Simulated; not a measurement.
**GaCS+ (triplet): one geometry, many settings**

What do other methods and options give for GaCS+ (triplet) at this geometry, and how long do they take?

The runs use an electronic-structure code, Gaussian basis; the settings change from run to run.

23 further runs of the same task are left out: 7 for a known fault of the program, 6 that didn't finish, 10 set aside as unsound or not needed. Runs told in other sessions of the task aren't counted.

### 1 The system

The geometry is a PBE0/def2-TZVP stationary point (not a proven minimum) of the parent state, kept for this charge and spin. No spin-orbit coupling is included. The filled d shell of Ga may be among the frozen orbitals whatever the setting's name suggests.

3 atoms, charge 1, spin multiplicity 3.

Atoms are counted from 1 here; the program's logs count them from 0.

Bond lengths: C1–S2 1.726 Å, C1–Ga3 1.874 Å, S2–Ga3 2.403 Å. Angles: S2–C1–Ga3 83.7°, C1–S2–Ga3 50.8°, C1–Ga3–S2 45.5°.

### 2 NEVPT2(2,3)/cc-pVDZ

in.yaml

```yaml
crystal:
  periodic: [false, false, false]
  atoms:
    - {symbol: C, position_ang: [0.000000, -1.160693, 0.575194]}
    - {symbol: S, position_ang: [0.000000, 0.246092, 1.574708]}
    - {symbol: Ga, position_ang: [0.000000, 0.086769, -0.823279]}
basis:
  gaussian: {orbitals: cc-pVDZ}
total_charge: 1
magnetization: {spin_polarized: false, initial_magnetization: 2}
hamiltonian: {pseudopotentials: {relativity: none}}
correlation: {method: sc_nevpt2, electrons: outside_noble_gas, active_space: {window: {electrons: 2, orbitals: 3}}}
accuracy: high
scf: {lower_state_search: off}
```

Launch:

```console
$ dft run in.yaml --threads 1 --pin off --events-out ev --progress --plain --max-ram 2393MiB
```

Standard output:

```text
Functional definition: HF
  name "HF"
  cite "Fock, Z. Phys. 61, 126 (1930) doi:10.1007/BF01340294"
  parent pbe
  exchange = exact_x
  correlation = 0
these checks for a lower state are left out or cut short: stability, starts, cluster_reference, orbital_swaps, neighbouring_geometries, increment
1275 factors; integrals over basis functions are off by at most 4.4e-9 eV
mean field evaluation 1: about -64165.1837 eV, gradient 2.5e1 eV
mean field evaluation 2: about -64165.1982 eV, gradient 2.5e1 eV
mean field evaluation 4: about -64168.7975 eV, gradient 4.3e0 eV
mean field evaluation 8: about -64169.3866 eV, gradient 5.7e-1 eV
mean field evaluation 16: about -64169.3974 eV, gradient 3.5e-2 eV
mean field evaluation 32: about -64169.3975 eV, gradient 1.0e-6 eV
mean field -64169.39745094 eV, -2358.1818607424 hartree, gradient 4.1e-8 eV, S^2 2.000000; 0 other end points of the search recorded, 0 dependent functions left out
reference -64169.39745094 eV, -2358.1818607424 hartree; 27, 25 occupied and 32, 34 virtual orbitals, 1275 factors
state -64170.59237328 eV, -2358.2257733282 hartree
state -64170.59237328 eV, -2358.2257733282 hartree; corrected -64178.03188124 eV, -2358.4991702030 hartree
WARN: 1 active orbitals are nearly empty or full. The corrections depend on them more than the energy does, and are more stable in an active space without them
Total energy: -64178.03188124 eV, -2358.4991702030 hartree
Checks for a lower state left out: stability, starts, cluster_reference, orbital_swaps, neighbouring_geometries, increment
```

It took 4.5 s on 1 thread of AMD EPYC 7B13, shared host.

From the report: 5 determinants; active occupations 1.00, 1.00, 0.00. The report marks this result as in doubt.

### 3 CASSCF(2,3)/cc-pVDZ

in.yaml

```yaml
crystal:
  periodic: [false, false, false]
  atoms:
    - {symbol: C, position_ang: [0.000000, -1.160693, 0.575194]}
    - {symbol: S, position_ang: [0.000000, 0.246092, 1.574708]}
    - {symbol: Ga, position_ang: [0.000000, 0.086769, -0.823279]}
basis:
  gaussian: {orbitals: cc-pVDZ}
total_charge: 1
magnetization: {spin_polarized: false, initial_magnetization: 2}
correlation: {active_space: {window: {electrons: 2, orbitals: 3}}}
```

Same command.

Standard output, cut to the lines that bear on the results:

```text
Functional definition: HF
  name "HF"
  cite "Fock, Z. Phys. 61, 126 (1930) doi:10.1007/BF01340294"
  parent pbe
[...]
651 factors; integrals over basis functions are off by at most 1.1e-3 eV
[...]
mean field -64170.59214572 eV, -2358.2257649656 hartree, gradient 3.5e-6 eV, S^2 2.000000; 13 other end points of the search recorded, 0 dependent functions left out
reference -64170.59214572 eV, -2358.2257649656 hartree; 27, 25 occupied and 32, 34 virtual orbitals, 651 factors
state -64170.59214572 eV, -2358.2257649656 hartree
Total energy: -64170.59214572 eV, -2358.2257649656 hartree
```

Wall time 13 s (1 thread of AMD EPYC 7B13, shared host).

From the report: 9 determinants; active occupations 1.00, 1.00, 0.00. With so small a space the active step adds no correlation: the energy is the mean field's.

### 4 NEVPT4(SD)(12,8)/STO-3G

Edit in.yaml of step 3 so:

```diff
@@ -7,5 +7,5 @@
 basis:
-  gaussian: {orbitals: cc-pVDZ}
+  gaussian: {orbitals: STO-3G}
 total_charge: 1
 magnetization: {spin_polarized: false, initial_magnetization: 2}
-correlation: {active_space: {window: {electrons: 2, orbitals: 3}}}
+correlation: {method: fic_nevpt4_sd, electrons: outside_noble_gas, active_space: {window: {electrons: 12, orbitals: 8}}}
```

Launched as before.

Standard output, cut to the lines that bear on the results:

```text
Functional definition: HF
  name "HF"
  cite "Fock, Z. Phys. 61, 126 (1930) doi:10.1007/BF01340294"
  parent pbe
[...]
342 factors; integrals over basis functions are off by at most 3.7e-5 eV
[...]
mean field -63436.68417760 eV, -2331.2551445979 hartree, gradient 1.8e-6 eV, S^2 2.000000; 16 other end points of the search recorded, 0 dependent functions left out
reference -63436.68417760 eV, -2331.2551445979 hartree; 27, 25 occupied and 5, 7 virtual orbitals, 342 factors
state -63438.20224860 eV, -2331.3109326782 hartree
state -63438.20224860 eV, -2331.3109326782 hartree; corrected -63441.19250767 eV, -2331.4208226722 hartree
WARN: 1 active orbitals are nearly empty or full. The corrections depend on them more than the energy does, and are more stable in an active space without them
Total energy: -63441.19250767 eV, -2331.4208226722 hartree
```

Wall time 9 s (1 thread of AMD EPYC 7B13, shared host).

From the report: 400 determinants; active occupations 2.00, 2.00, 2.00, 1.98, 1.83, 1.02, 1.00, 0.18. The report marks this result as in doubt.

### 5 CCSD(T) on UHF/6-31G

in.yaml

```yaml
crystal:
  periodic: [false, false, false]
  atoms:
    - {symbol: C, position_ang: [0.000000, -1.160693, 0.575194]}
    - {symbol: S, position_ang: [0.000000, 0.246092, 1.574708]}
    - {symbol: Ga, position_ang: [0.000000, 0.086769, -0.823279]}
basis:
  gaussian: {orbitals: 6-31G}
total_charge: 1
magnetization: {spin_polarized: true, initial_magnetization: 2}
correlation: {method: ccsd_t, electrons: outside_noble_gas}
scf: {lower_state_search: off}
```

Launched as before.

Standard output, cut to the lines that bear on the results:

```text
Functional definition: HF
  name "HF"
  cite "Fock, Z. Phys. 61, 126 (1930) doi:10.1007/BF01340294"
  parent pbe
[...]
519 factors; integrals over basis functions are off by at most 1.9e-4 eV
[...]
mean field -64160.60589317 eV, -2357.8587769535 hartree, gradient 7.0e-6 eV, S^2 2.508866; 0 other end points of the search recorded, 0 dependent functions left out
20 core orbitals not correlated: weight in the atoms' cores, before any rotation towards them, 0.942 or more for the frozen orbitals, at most 0.053 for the correlated occupied ones
reference -64160.60589317 eV, -2357.8587769535 hartree; 7, 5 occupied and 24, 26 virtual orbitals, 519 factors
second order -3.50552594 eV of doubles, -0.00000000 eV of singles
cycle   1  -3.75036116 eV  change   -2.4e-1 eV  update   1.2e-1
[...]
cycle  17  -4.56251959 eV  change   -5.0e-6 eV  update   1.7e-6
perturbative correction -0.20992860 eV, -0.0077147339 hartree
Total energy: -64165.37834136 eV, -2358.0341611895 hartree
Checks for a lower state left out: stability, starts, cluster_reference, orbital_swaps, neighbouring_geometries, increment
```

Wall time 1.9 s (1 thread of AMD EPYC 7B13, shared host).

From the report: ⟨S²⟩ of the determinant 2.509 (pure triplet: 2.00); correlation -4.7724 eV; T1 0.084; largest double amplitude 0.13. The determinant of CCSD(T) (⟨S²⟩ 2.51) is far from a pure spin state, so its energy mixes those of several spin states; high orders of coupled cluster remove much of that, low ones don't.

### 6 CISD/def2-SVP

in.yaml

```yaml
crystal:
  periodic: [false, false, false]
  atoms:
    - {symbol: C, position_ang: [0.000000, -1.160693, 0.575194]}
    - {symbol: S, position_ang: [0.000000, 0.246092, 1.574708]}
    - {symbol: Ga, position_ang: [0.000000, 0.086769, -0.823279]}
basis:
  gaussian: {orbitals: def2-SVP}
total_charge: 1
magnetization: {spin_polarized: false, initial_magnetization: 2}
correlation: {active_space: {ras: {orbitals: [5, 2, 37], electrons: 12, max_holes: 2, max_particles: 2}, fixed_orbitals: true}}
```

Same command.

Standard output, cut to the lines that bear on the results:

```text
Functional definition: HF
  name "HF"
  cite "Fock, Z. Phys. 61, 126 (1930) doi:10.1007/BF01340294"
  parent pbe
[...]
623 factors; integrals over basis functions are off by at most 1.2e-3 eV
[...]
mean field -64160.19221984 eV, -2357.8435747390 hartree, gradient 2.1e-6 eV, S^2 2.000000; 13 other end points of the search recorded, 0 dependent functions left out
reference -64160.19221984 eV, -2357.8435747390 hartree; 27, 25 occupied and 37, 39 virtual orbitals, 623 factors
state -64167.38920157 eV, -2358.1080589392 hartree
Total energy: -64167.38920157 eV, -2358.1080589392 hartree
```

Run time: 10 s. Hardware: 1 thread of AMD EPYC 7B13, shared host.

From the report: 154,692 determinants.

### 7 BCCD on UHF/6-31G

in.yaml

```yaml
crystal:
  periodic: [false, false, false]
  atoms:
    - {symbol: C, position_ang: [0.000000, -1.160693, 0.575194]}
    - {symbol: S, position_ang: [0.000000, 0.246092, 1.574708]}
    - {symbol: Ga, position_ang: [0.000000, 0.086769, -0.823279]}
basis:
  gaussian: {orbitals: 6-31G}
total_charge: 1
magnetization: {spin_polarized: true, initial_magnetization: 2}
correlation: {method: bccd, electrons: valence, diis_vectors: 12}
output: {forces: true}
```

Same command.

Standard output, cut to the lines that bear on the results:

```text
Functional definition: HF
  name "HF"
  cite "Fock, Z. Phys. 61, 126 (1930) doi:10.1007/BF01340294"
  parent pbe
[...]
519 factors; integrals over basis functions are off by at most 1.9e-4 eV
[...]
mean field -64160.60589317 eV, -2357.8587769535 hartree, gradient 7.0e-6 eV, S^2 2.508866; 23 other end points of the search recorded, 0 dependent functions left out
determinant -64160.60589317 eV, -2357.8587769535 hartree, with singles and doubles -64169.32857490 eV, -2358.1793295946 hartree
determinant -64159.61465486 eV, -2357.8223496172 hartree, with singles and doubles -64168.07836833 eV, -2358.1333853503 hartree
determinant -64159.22132361 eV, -2357.8078949605 hartree, with singles and doubles -64168.26214412 eV, -2358.1401389863 hartree
determinant -64158.74613308 eV, -2357.7904320306 hartree, with singles and doubles -64166.37745931 eV, -2358.0708780970 hartree
[...]
15 core orbitals not correlated: weight in the atoms' cores, before any rotation towards them, 1.000 or more for the frozen orbitals, at most 0.000 for the correlated occupied ones
reference -64160.60589317 eV, -2357.8587769535 hartree; 12, 10 occupied and 24, 26 virtual orbitals, 519 factors
second order -8.12646141 eV of doubles, -0.00000000 eV of singles
cycle   1  -8.61900556 eV  change    1.0e-1 eV  update   6.6e-2
[...]
cycle  19  -8.65392082 eV  change    3.6e-7 eV  update   3.1e-7
WARN: the results are in doubt because among natural orbitals full CI differs from the method by -0.157 eV
[...]
Total energy: -64169.25981399 eV, -2358.1768026778 hartree
Atom 0 at     0.000000    -1.160693     0.575194 Å, force     0.000000    -1.258591     1.717735 eV/Å
Atom 1 at     0.000000     0.246092     1.574708 Å, force    -0.000000    -0.070653     1.338642 eV/Å
Atom 2 at     0.000000     0.086769    -0.823279 Å, force     0.000000     1.329244    -3.056378 eV/Å
Dipole moment:    -0.000000     0.185447    -0.343831 e Å
In doubt: among natural orbitals full CI differs from the method by -0.157 eV
```

Wall time 36 s (1 thread of AMD EPYC 7B13, shared host).

From the report: ⟨S²⟩ of the determinant 2.509 (pure triplet: 2.00); correlation -8.6539 eV; largest double amplitude 0.12. Mind the lines of doubt at the end of the log.

### 8 HF (ROHF)/STO-3G

in.yaml

```yaml
crystal:
  periodic: [false, false, false]
  atoms:
    - {symbol: C, position_ang: [0.000000, -1.160693, 0.575194]}
    - {symbol: S, position_ang: [0.000000, 0.246092, 1.574708]}
    - {symbol: Ga, position_ang: [0.000000, 0.086769, -0.823279]}
basis:
  gaussian: {orbitals: STO-3G, point_charges: [{charge: 1.00, position_ang: [4.761, -0.380, 0.198]}]}
total_charge: 1
magnetization: {spin_polarized: false, initial_magnetization: 2}
hamiltonian: {xc: hf}
output: {orbitals: {seedname: orbitals}}
```

Launched as before.

Standard output, cut to the lines that bear on the results:

```text
Functional definition: HF
  name "HF"
  cite "Fock, Z. Phys. 61, 126 (1930) doi:10.1007/BF01340294"
  parent pbe
[...]
342 factors; integrals over basis functions are off by at most 3.7e-5 eV
[...]
mean field -63433.68493009 eV, -2331.1449242849 hartree, gradient 2.9e-6 eV, S^2 2.000000; 3 other end points of the search recorded, 0 dependent functions left out
reference -63433.68493009 eV, -2331.1449242849 hartree; 27, 25 occupied and 5, 7 virtual orbitals, 342 factors
Total energy: -63433.68493009 eV, -2331.1449242849 hartree
```

Wall time 2.1 s (1 thread of AMD EPYC 7B13, shared host).

### 9 MP2 on ROHF/cc-pVDZ

in.yaml

```yaml
crystal:
  periodic: [false, false, false]
  atoms:
    - {symbol: C, position_ang: [0.000000, -1.160693, 0.575194]}
    - {symbol: S, position_ang: [0.000000, 0.246092, 1.574708]}
    - {symbol: Ga, position_ang: [0.000000, 0.086769, -0.823279]}
basis:
  gaussian: {orbitals: cc-pVDZ}
total_charge: 1
magnetization: {spin_polarized: false, initial_magnetization: 2}
correlation: {method: mp2, electrons: outside_noble_gas}
scf: {lower_state_search: light}
```

The command is unchanged.

Standard output, cut to the lines that bear on the results:

```text
Functional definition: HF
  name "HF"
  cite "Fock, Z. Phys. 61, 126 (1930) doi:10.1007/BF01340294"
  parent pbe
[...]
651 factors; integrals over basis functions are off by at most 1.1e-3 eV
[...]
mean field -64170.59214572 eV, -2358.2257649656 hartree, gradient 1.9e-6 eV, S^2 2.000000; 13 other end points of the search recorded, 0 dependent functions left out
[...]
20 core orbitals not correlated: weight in the atoms' cores, before any rotation towards them, 0.981 or more for the frozen orbitals, at most 0.018 for the correlated occupied ones
reference -64170.59214572 eV, -2358.2257649656 hartree; 7, 5 occupied and 32, 34 virtual orbitals, 651 factors
second order -7.39324899 eV of doubles, -0.12937766 eV of singles
Total energy: -64178.11477236 eV, -2358.5022163957 hartree
```

Wall time 14 s (1 thread of AMD EPYC 7B13, shared host).

### 10 CCSD on ROHF/cc-pVDZ

Edit in.yaml of step 9 so:

```diff
@@ -10,3 +10,4 @@
 magnetization: {spin_polarized: false, initial_magnetization: 2}
-correlation: {method: mp2, electrons: outside_noble_gas}
-scf: {lower_state_search: light}
+hamiltonian: {pseudopotentials: {relativity: scalar}}
+correlation: {method: ccsd, electrons: valence}
+output: {forces: true}
```

Launched as before.

Standard output, cut to the lines that bear on the results:

```text
Functional definition: HF
  name "HF"
  cite "Fock, Z. Phys. 61, 126 (1930) doi:10.1007/BF01340294"
  parent pbe
[...]
651 factors; integrals over basis functions are off by at most 1.1e-3 eV
[...]
mean field -64606.24099532 eV, -2374.2355648952 hartree, gradient 4.7e-6 eV, S^2 2.000000; 15 other end points of the search recorded, 0 dependent functions left out
[...]
determinant -64606.24099532 eV, -2374.2355648952 hartree, with singles and doubles -64614.81075324 eV, -2374.5504976897 hartree
determinant -64605.05006028 eV, -2374.1917988396 hartree, with singles and doubles -64613.73239630 eV, -2374.5108688033 hartree
determinant -64603.56735884 eV, -2374.1373105667 hartree, with singles and doubles -64611.93878548 eV, -2374.4449548213 hartree
determinant -64603.50719422 eV, -2374.1350995575 hartree, with singles and doubles -64611.78070823 eV, -2374.4391455895 hartree
[...]
15 core orbitals not correlated: weight in the atoms' cores, before any rotation towards them, 1.000 or more for the frozen orbitals, at most 0.000 for the correlated occupied ones
reference -64606.24099532 eV, -2374.2355648952 hartree; 12, 10 occupied and 32, 34 virtual orbitals, 651 factors
second order -7.89559751 eV of doubles, -0.14192553 eV of singles
cycle   1  -8.56981085 eV  change   -5.3e-5 eV  update   2.0e-3
[...]
cycle  13  -8.57142210 eV  change   -2.7e-7 eV  update   2.7e-7
WARN: the results are in doubt because among natural orbitals full CI differs from the method by -0.100 eV
[...]
Total energy: -64614.81241743 eV, -2374.5505588476 hartree
Relativity: scalar
Atom 0 at     0.000000    -1.160693     0.575194 Å, force     0.000000     0.569589     2.839737 eV/Å
Atom 1 at     0.000000     0.246092     1.574708 Å, force    -0.000000    -1.875750    -0.997996 eV/Å
Atom 2 at     0.000000     0.086769    -0.823279 Å, force    -0.000000     1.306161    -1.841742 eV/Å
Dipole moment:    -0.000000     0.190696    -0.246614 e Å
In doubt: among natural orbitals full CI differs from the method by -0.100 eV
```

Wall time 35 s (1 thread of AMD EPYC 7B13, shared host).

From the report: correlation -8.5714 eV; T1 0.031; largest double amplitude 0.10. Mind the lines of doubt at the end of the log.

### 11 The runs in one table

 † marks a result that the program doubts.

```
                                   level         correlated  functions  energy (eV)   time
                   NEVPT2(2,3)/cc-pVDZ †  outside noble gas         59  -64178.0319  4.5 s
                     CASSCF(2,3)/cc-pVDZ                            59  -64170.5921   13 s
               NEVPT4(SD)(12,8)/STO-3G †  outside noble gas         32  -63441.1925    9 s
                    CCSD(T) on UHF/6-31G  outside noble gas         51  -64165.3783  1.9 s
                           CISD/def2-SVP  outside noble gas         64  -64167.3892   10 s
                     BCCD on UHF/6-31G †            valence         51  -64169.2598   36 s
HF (ROHF)/STO-3G (beside a point charge)                            32  -63433.6849  2.1 s
                     MP2 on ROHF/cc-pVDZ  outside noble gas         59  -64178.1148   14 s
 CCSD on ROHF/cc-pVDZ (relativity set) †            valence         59  -64614.8124   35 s
```

### 12 Outcome

| quantity | value |
| --- | --- |
| runs | 9 |
| quickest | CCSD(T) on UHF/6-31G, 1.9 s |
| slowest | BCCD on UHF/6-31G †, 36 s |

In words: Total energies in different bases, with other cores or another treatment of relativity can't be set against each other. «valence» and «outside noble gas» are the program's key words; the logs give how many orbitals each freezes, and for Ga to Kr the 3d shell needn't follow the word's plain sense. BCCD on UHF/6-31G † took 18 times as long as CCSD(T) on UHF/6-31G; the jobs differ in more than the method.
